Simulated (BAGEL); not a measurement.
**CH3Cl (chloromethane): HF/STO-3G (density fitting with qzvpp-jkfit)**

Aim: the electronic atomisation energy of CH3Cl (chloromethane) at HF/STO-3G (density fitting with qzvpp-jkfit), from 4 runs. 

Program for the calculation: BAGEL 1.2.2.

**Measured values to compare with.**

NIST CCCBDB quotes, for the gas: dipole moment 1.87 D.

The session ends by setting its results against them.

## 1. The system as given

The species is CH3Cl (5 atoms), typed as a singlet with charge 0. As SMILES, `CCl`. The coordinates come from a PBE0-D4/def2-TZVP relaxation.

Bond lengths: C1–Cl2 1.773 Å, C1–H3 1.087 Å, C1–H4 1.088 Å, C1–H5 1.088 Å. Angles: Cl2–C1–H3 108.7°, Cl2–C1–H4 108.7°, Cl2–C1–H5 108.6°, H3–C1–H4 110.3°, H3–C1–H5 110.3°, H4–C1–H5 110.3°.

## 2. A single-point energy at HF/STO-3G (density fitting with qzvpp-jkfit)

The input, hf.json:

```json
{ "bagel": [

{
  "title": "molecule",
  "basis": "sto-3g",
  "df_basis": "qzvpp-jkfit",
  "angstrom": true,
  "geometry": [
    { "atom": "C", "xyz": [   -0.120900,    0.010000,    0.051300 ] },
    { "atom": "Cl", "xyz": [    1.469400,   -0.290800,   -0.672500 ] },
    { "atom": "H", "xyz": [   -0.284800,   -0.715400,    0.844700 ] },
    { "atom": "H", "xyz": [   -0.880000,   -0.097100,   -0.720100 ] },
    { "atom": "H", "xyz": [   -0.133800,    1.019700,    0.455100 ] }
  ]
},
{ "title": "hf" },
{ "title": "print", "file": "orbitals.molden", "orbitals": true }

]}
```

Started as:

```console
BAGEL_NUM_THREADS=1 BAGEL hf.json > hf.out
```

The program printed:

```text
* using 1 threads per process

  ===============================================================
  ===============================================================

  *** Geometry ***

  { "atom" : "C", "xyz" : [     -0.228468,      0.018897,      0.096943 ] },
  { "atom" : "Cl", "xyz" : [      2.776764,     -0.549532,     -1.270841 ] },
  { "atom" : "H", "xyz" : [     -0.538194,     -1.351910,      1.596252 ] },
  { "atom" : "H", "xyz" : [     -1.662959,     -0.183492,     -1.360792 ] },
  { "atom" : "H", "xyz" : [     -0.252845,      1.926954,      0.860014 ] },

  Number of auxiliary basis functions:      257

  Since a DF basis is specified, we compute 2- and 3-index integrals:
    o Being stored without compression. Storage requirement is 0.001 GB

  Number of basis functions:       17
  Number of electrons      :       26

    * METHOD: MOLECULE                             0.04

  *** RHF ***

  === Nuclear Repulsion ===
    51.5382871537

      * DIIS with orbital gradients will be used.

  === RHF iteration (sto-3g) ===
      0       -493.68147025          0.01837855           0.00
      1       -493.72019315          0.00515884           0.00
      2       -493.72263408          0.00098942           0.00
      3       -493.72279287          0.00004148           0.00
      4       -493.72279322          0.00000700           0.00
      5       -493.72279323          0.00000067           0.00
      6       -493.72279323          0.00000008           0.00
      7       -493.72279323          0.00000001           0.00
    * SCF iteration converged.

    * Permanent dipole moment:
           (    0.796059,    -0.150586,    -0.362299) a.u.

    * METHOD: HF                                   0.04

    * METHOD: PRINT                                0.00

  ===============================================================
```

It took 0.2 s on 1 thread of Arm Neoverse V2, shared host.

## 3. The C atom, same level

The input, job.json:

```json
{ "bagel": [

{
  "title": "molecule",
  "basis": "sto-3g",
  "df_basis": "qzvpp-jkfit",
  "angstrom": "true",
  "geometry": [
    { "atom": "C", "xyz": [    0.000000,    0.000000,    0.000000 ] }
  ]
},
{ "title": "uhf", "nopen": 2 },
{ "title": "print", "file": "orbitals.molden", "orbitals": "true" }

]}
```

Run the same way, it converges to -37.19852 Eh (log not shown).

## 4. The Cl atom, same level

The input, input.json:

```json
{ "bagel" : [

{
  "title" : "molecule",
  "basis" : "sto-3g",
  "df_basis" : "qzvpp-jkfit",
  "angstrom" : true,
  "geometry" : [
    { "atom" : "Cl", "xyz" : [       0.000000,       0.000000,       0.000000 ] }
  ]
},

{ "title" : "uhf", "nopen" : 1 },

{ "title" : "print", "file" : "orbitals.molden", "orbitals" : true }

]}
```

Run the same way, it converges to -454.54245 Eh (log not shown).

## 5. The H atom, same level

The input, job.json:

```json
{ "bagel": [

{
  "title": "molecule",
  "basis": "sto-3g",
  "df_basis": "qzvpp-jkfit",
  "angstrom": "true",
  "geometry": [
    { "atom": "H", "xyz": [    0.000000,    0.000000,    0.000000 ] }
  ]
},
{ "title": "uhf", "nopen": 1 },
{ "title": "print", "file": "orbitals.molden", "orbitals": "true" }

]}
```

Run the same way, it converges to -0.46658 Eh (log not shown).

## 6. Results

At HF/STO-3G (density fitting with qzvpp-jkfit):

```
                     quantity          value
       molecule: total energy  -493.72279 Eh
      molecule: dipole moment         2.26 D
        molecule: HOMO energy      -10.38 eV
        molecule: LUMO energy       10.36 eV
      molecule: HOMO–LUMO gap       20.74 eV
         C atom: total energy   -37.19852 Eh
        C atom: dipole moment         0.00 D
                 C atom: ⟨S²⟩          2.000
        Cl atom: total energy  -454.54245 Eh
       Cl atom: dipole moment         0.00 D
                Cl atom: ⟨S²⟩          0.750
         H atom: total energy    -0.46658 Eh
        H atom: dipole moment         0.00 D
                 H atom: ⟨S²⟩          0.750
electronic atomisation energy      15.839 eV
```

What this shows: Taking the molecule apart into free atoms costs 15.84 eV (1528 kJ/mol), before zero-point energy and without spin-orbit coupling. Hartree–Fock lacks the correlation of the bonding pairs, which as a rule makes this value much too low; in minimal bases other errors can mask that. At HF/STO-3G: Experiment gives 1.87 D for the dipole moment (NIST CCCBDB), so the computed value is 0.39 D (21 %) too high.
